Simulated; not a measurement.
# ClGaH4O2Si: single points with varied inputs

Aim: run ClGaH4O2Si under a spread of inputs, and see what each costs and gives.

Program: an electronic-structure code, Gaussian basis. Level of theory: the settings change from run to run. These are calculated values, not measurements.

## Step 1: The geometry

The structure was relaxed beforehand with PBE0-D4 in a triple-zeta def2 set.

SMILES `[OH][Ga]([Cl])[O][SiH3]`, 9 atoms, charge 0, spin multiplicity 1.

Atoms are counted from 1 here; the program's logs count them from 0.

Bond lengths: O1–Ga2 1.768 Å, O1–H6 0.961 Å, Ga2–Cl3 2.107 Å, Ga2–O4 1.767 Å, O4–Si5 1.635 Å, Si5–H7 1.494 Å, Si5–H8 1.485 Å, Si5–H9 1.485 Å. Angles: Ga2–O1–H6 113.0°, O1–Ga2–Cl3 119.6°, O1–Ga2–O4 121.7°, Cl3–Ga2–O4 118.6°, Ga2–O4–Si5 136.8°, O4–Si5–H7 110.5°, O4–Si5–H8 109.9°, O4–Si5–H9 109.9°, H7–Si5–H8 108.5°, H7–Si5–H9 108.5°, H8–Si5–H9 109.6°.

## Step 2: B2PLYP/cc-pVTZ-DK

Set apart from the defaults: charge +1, multiplicity 2, relativity set to none.

Contents of in.yaml:

```yaml
crystal:
  periodic: [false, false, false]
  atoms:
    - {symbol: O, position_ang: [1.974353, 1.368338, -0.048836]}
    - {symbol: Ga, position_ang: [1.532575, -0.285512, 0.394469]}
    - {symbol: Cl, position_ang: [3.012833, -1.603159, 1.109971]}
    - {symbol: O, position_ang: [-0.127574, -0.873164, 0.254871]}
    - {symbol: Si, position_ang: [-1.568846, -0.268695, -0.223919]}
    - {symbol: H, position_ang: [1.227326, 1.885508, -0.362214]}
    - {symbol: H, position_ang: [-1.422319, 1.156489, -0.648284]}
    - {symbol: H, position_ang: [-2.088477, -1.051257, -1.373934]}
    - {symbol: H, position_ang: [-2.539862, -0.328538, 0.897885]}
basis:
  gaussian: {orbitals: cc-pVTZ-DK}
total_charge: 1
magnetization: {spin_polarized: true, initial_magnetization: 1}
hamiltonian: {xc: {name: B2PLYP}, pseudopotentials: {relativity: none}}
output: {forces: true}
```

Started as:

```bash
$ dft run in.yaml --threads 4 --pin off --events-out ev --progress --plain --max-ram 10444MiB
```

What it wrote, shortened:

```text
Functional definition: B2PLYP
  name "B2PLYP"
  cite "Grimme, J. Chem. Phys. 124, 034108 (2006) doi:10.1063/1.2148954"
  cite "Becke, Phys. Rev. A 38, 3098 (1988) doi:10.1103/PhysRevA.38.3098"
  cite "Lee, Yang & Parr, Phys. Rev. B 37, 785 (1988) doi:10.1103/PhysRevB.37.785"
[...]
1362 factors; integrals over basis functions are off by at most 8.2e-4 eV
[...]
mean field -76593.59801766 eV, -2814.7628101436 hartree, gradient 7.2e-6 eV, S^2 0.772683; 8 other end points of the search recorded, 0 dependent functions left out
21 core orbitals not correlated: weight in the atoms' cores, before any rotation towards them, 0.999 or more for the frozen orbitals, at most 0.000 for the correlated occupied ones
reference -76593.59820868 eV, -2814.7628171635 hartree; 20, 19 occupied and 186, 187 virtual orbitals, 1362 factors
second order -30.77079525 eV of doubles, -0.00000000 eV of singles
[...]
WARN: the results are in doubt because the basis set is contracted for relativity, which is off
Total energy: -76601.90632340 eV, -2815.0681347479 hartree
Atom 0 at     1.974353     1.368338    -0.048836 Å, force    -0.494004    -0.277640    -0.009154 eV/Å
Atom 1 at     1.532575    -0.285512     0.394469 Å, force     3.054946     0.111604     0.569071 eV/Å
Atom 2 at     3.012833    -1.603159     1.109971 Å, force    -0.739656     0.374071    -0.266317 eV/Å
Atom 3 at    -0.127574    -0.873164     0.254871 Å, force    -2.218993    -0.678683    -0.224344 eV/Å
Atom 4 at    -1.568846    -0.268695    -0.223919 Å, force     1.163026     1.970303    -0.388710 eV/Å
Atom 5 at     1.227326     1.885508    -0.362214 Å, force    -0.009607     0.250964    -0.082082 eV/Å
Atom 6 at    -1.422319     1.156489    -0.648284 Å, force    -0.011821    -0.403998     0.124426 eV/Å
Atom 7 at    -2.088477    -1.051257    -1.373934 Å, force    -0.303614    -0.783253    -0.206940 eV/Å
Atom 8 at    -2.539862    -0.328538     0.897885 Å, force    -0.440278    -0.563367     0.484050 eV/Å
Dipole moment:    -1.804354     0.146928    -0.404521 e Å
In doubt: the basis set is contracted for relativity, which is off
```

It took 63 s on 4 threads of Arm Neoverse V2, shared host; peak memory 1.2 GiB.

Largest force 3.110 eV/Å, ⟨S²⟩ 0.773. The log holds a warning on this run.

## Step 3: SVWN5/aug-cc-pVTZ

This run has atoms shaken by 0.03 Å.

Contents of in.yaml:

```yaml
crystal:
  periodic: [false, false, false]
  atoms:
    - {symbol: O, position_ang: [1.965750, 1.358852, -0.013799]}
    - {symbol: Ga, position_ang: [1.564367, -0.278522, 0.431810]}
    - {symbol: Cl, position_ang: [3.020854, -1.552951, 1.080418]}
    - {symbol: O, position_ang: [-0.132730, -0.930014, 0.242421]}
    - {symbol: Si, position_ang: [-1.560965, -0.264908, -0.223567]}
    - {symbol: H, position_ang: [1.180055, 1.854074, -0.347248]}
    - {symbol: H, position_ang: [-1.400655, 1.152350, -0.673749]}
    - {symbol: H, position_ang: [-2.081840, -1.040186, -1.425327]}
    - {symbol: H, position_ang: [-2.533469, -0.298143, 0.900348]}
basis:
  gaussian: {orbitals: aug-cc-pVTZ}
hamiltonian: {xc: {name: SVWN5}}
```

Same command.

What it wrote:

```text
Functional definition: SVWN5
  name "SVWN5"
  cite "Dirac, Proc. Camb. Phil. Soc. 26, 376 (1930) doi:10.1017/S0305004100016108"
  cite "Slater, Phys. Rev. 81, 385 (1951) doi:10.1103/PhysRev.81.385"
  cite "Vosko, Wilk & Nusair, Can. J. Phys. 58, 1200 (1980) doi:10.1139/p80-159"
  exchange = slater_x
  correlation = vwn5_c
1809 factors; their error is unknown
mean field evaluation 1: about -76745.5481 eV, gradient 1.0e2 eV
mean field evaluation 2: about -76613.3581 eV, gradient 2.4e2 eV
mean field evaluation 4: about -76760.6248 eV, gradient 2.6e1 eV
mean field evaluation 8: about -76761.8174 eV, gradient 1.9e-1 eV
mean field evaluation 16: about -76761.7848 eV, gradient 8.9e-4 eV
mean field -76761.78484219 eV, -2820.9435619441 hartree, gradient 8.5e-5 eV, S^2 0.000000; 0 other end points of the search recorded, 0 dependent functions left out
reference -76761.78491593 eV, -2820.9435646540 hartree; 41, 41 occupied and 302, 302 virtual orbitals, 1809 factors
Total energy: -76761.78491593 eV, -2820.9435646540 hartree
```

Wall time 2.8 s (4 threads of Arm Neoverse V2, shared host); peak memory 0.69 GiB.

## Step 4: LC-wPBE/aug-cc-pVTZ

This run has the search for lower states set to light.

Contents of in.yaml:

```yaml
crystal:
  periodic: [false, false, false]
  atoms:
    - {symbol: O, position_ang: [1.974353, 1.368338, -0.048836]}
    - {symbol: Ga, position_ang: [1.532575, -0.285512, 0.394469]}
    - {symbol: Cl, position_ang: [3.012833, -1.603159, 1.109971]}
    - {symbol: O, position_ang: [-0.127574, -0.873164, 0.254871]}
    - {symbol: Si, position_ang: [-1.568846, -0.268695, -0.223919]}
    - {symbol: H, position_ang: [1.227326, 1.885508, -0.362214]}
    - {symbol: H, position_ang: [-1.422319, 1.156489, -0.648284]}
    - {symbol: H, position_ang: [-2.088477, -1.051257, -1.373934]}
    - {symbol: H, position_ang: [-2.539862, -0.328538, 0.897885]}
basis:
  gaussian: {orbitals: aug-cc-pVTZ}
hamiltonian: {xc: {name: LC-wPBE}}
scf: {lower_state_search: light}
```

Same command.

What it wrote, shortened:

```text
Functional definition: LC-wPBE
  name "LC-wPBE"
  cite "Vydrov & Scuseria, J. Chem. Phys. 125, 234109 (2006) doi:10.1063/1.2409292"
  cite "Heyd & Scuseria, J. Chem. Phys. 120, 7274 (2004) doi:10.1063/1.1668634"
  cite "Ernzerhof & Perdew, J. Chem. Phys. 109, 3313 (1998) doi:10.1063/1.476928"
  cite "Perdew, Burke & Ernzerhof, Phys. Rev. Lett. 77, 3865 (1996) doi:10.1103/PhysRevLett.77.3865"
  parent pbe
[...]
1809 factors; their error is unknown
727 factors; integrals over basis functions are off by at most 3.4e-5 eV
[...]
mean field -76930.20837092 eV, -2827.1330124634 hartree, gradient 4.0e-5 eV, S^2 0.000000; 0 other end points of the search recorded, 0 dependent functions left out
reference -76930.20837094 eV, -2827.1330124638 hartree; 41, 41 occupied and 302, 302 virtual orbitals, 1809 factors
Total energy: -76930.20837094 eV, -2827.1330124638 hartree
```

It took 6.5 s on 4 threads of Arm Neoverse V2, shared host; peak memory 1.2 GiB.

## Step 5: SVWN5/aug-cc-pVTZ

This run has charge -1, multiplicity 2, atoms shaken by 0.03 Å, density fitting with cc-pVTZ-jkfit, finite nuclei.

Contents of in.yaml:

```yaml
crystal:
  periodic: [false, false, false]
  atoms:
    - {symbol: O, position_ang: [1.946149, 1.336212, -0.092787]}
    - {symbol: Ga, position_ang: [1.531530, -0.281529, 0.394140]}
    - {symbol: Cl, position_ang: [3.012054, -1.577871, 1.127226]}
    - {symbol: O, position_ang: [-0.106299, -0.873812, 0.246646]}
    - {symbol: Si, position_ang: [-1.507296, -0.249301, -0.171300]}
    - {symbol: H, position_ang: [1.209979, 1.898417, -0.347802]}
    - {symbol: H, position_ang: [-1.440942, 1.160975, -0.653669]}
    - {symbol: H, position_ang: [-2.084629, -1.063326, -1.366683]}
    - {symbol: H, position_ang: [-2.524431, -0.273169, 0.876171]}
basis:
  gaussian: {orbitals: aug-cc-pVTZ, fitting: {mean_field: cc-pVTZ-jkfit}, nuclear_model: gaussian}
total_charge: -1
magnetization: {spin_polarized: true, initial_magnetization: 1}
hamiltonian: {xc: {name: SVWN5}}
output: {forces: true}
```

Same command.

What it wrote, shortened:

```text
Functional definition: SVWN5
  name "SVWN5"
  cite "Dirac, Proc. Camb. Phil. Soc. 26, 376 (1930) doi:10.1017/S0305004100016108"
  cite "Slater, Phys. Rev. 81, 385 (1951) doi:10.1103/PhysRev.81.385"
  cite "Vosko, Wilk & Nusair, Can. J. Phys. 58, 1200 (1980) doi:10.1139/p80-159"
[...]
727 factors; integrals over basis functions are off by at most 7.4e-1 eV
[...]
mean field -76762.20425596 eV, -2820.9589751157 hartree, gradient 1.5e-5 eV, S^2 0.750438; 8 other end points of the search recorded, 0 dependent functions left out
[...]
reference -76762.20431918 eV, -2820.9589774391 hartree; 42, 41 occupied and 301, 302 virtual orbitals, 727 factors
Total energy: -76762.20431918 eV, -2820.9589774391 hartree
Atom 0 at     1.946149     1.336212    -0.092787 Å, force     1.322514     0.776877    -0.136601 eV/Å
Atom 1 at     1.531530    -0.281529     0.394140 Å, force     0.025655     0.227350     0.101049 eV/Å
Atom 2 at     3.012054    -1.577871     1.127226 Å, force     0.932463    -0.839782     0.424474 eV/Å
Atom 3 at    -0.106299    -0.873812     0.246646 Å, force    -0.062083    -1.142954     0.414527 eV/Å
Atom 4 at    -1.507296    -0.249301    -0.171300 Å, force    -1.140012    -0.087841    -1.678649 eV/Å
Atom 5 at     1.209979     1.898417    -0.347802 Å, force    -0.830113     0.449373    -0.245331 eV/Å
Atom 6 at    -1.440942     1.160975    -0.653669 Å, force     0.059589     0.308223    -0.056530 eV/Å
Atom 7 at    -2.084629    -1.063326    -1.366683 Å, force     0.176133     0.365199     0.537764 eV/Å
Atom 8 at    -2.524431    -0.273169     0.876171 Å, force    -0.484146    -0.056447     0.639298 eV/Å
Dipole moment:    -0.300435    -0.240932    -0.044552 e Å
```

Wall time 10 s (4 threads of Arm Neoverse V2, shared host); peak memory 1 GiB.

Largest force 2.031 eV/Å, ⟨S²⟩ 0.750.

(Continued in part 2 of 2.)
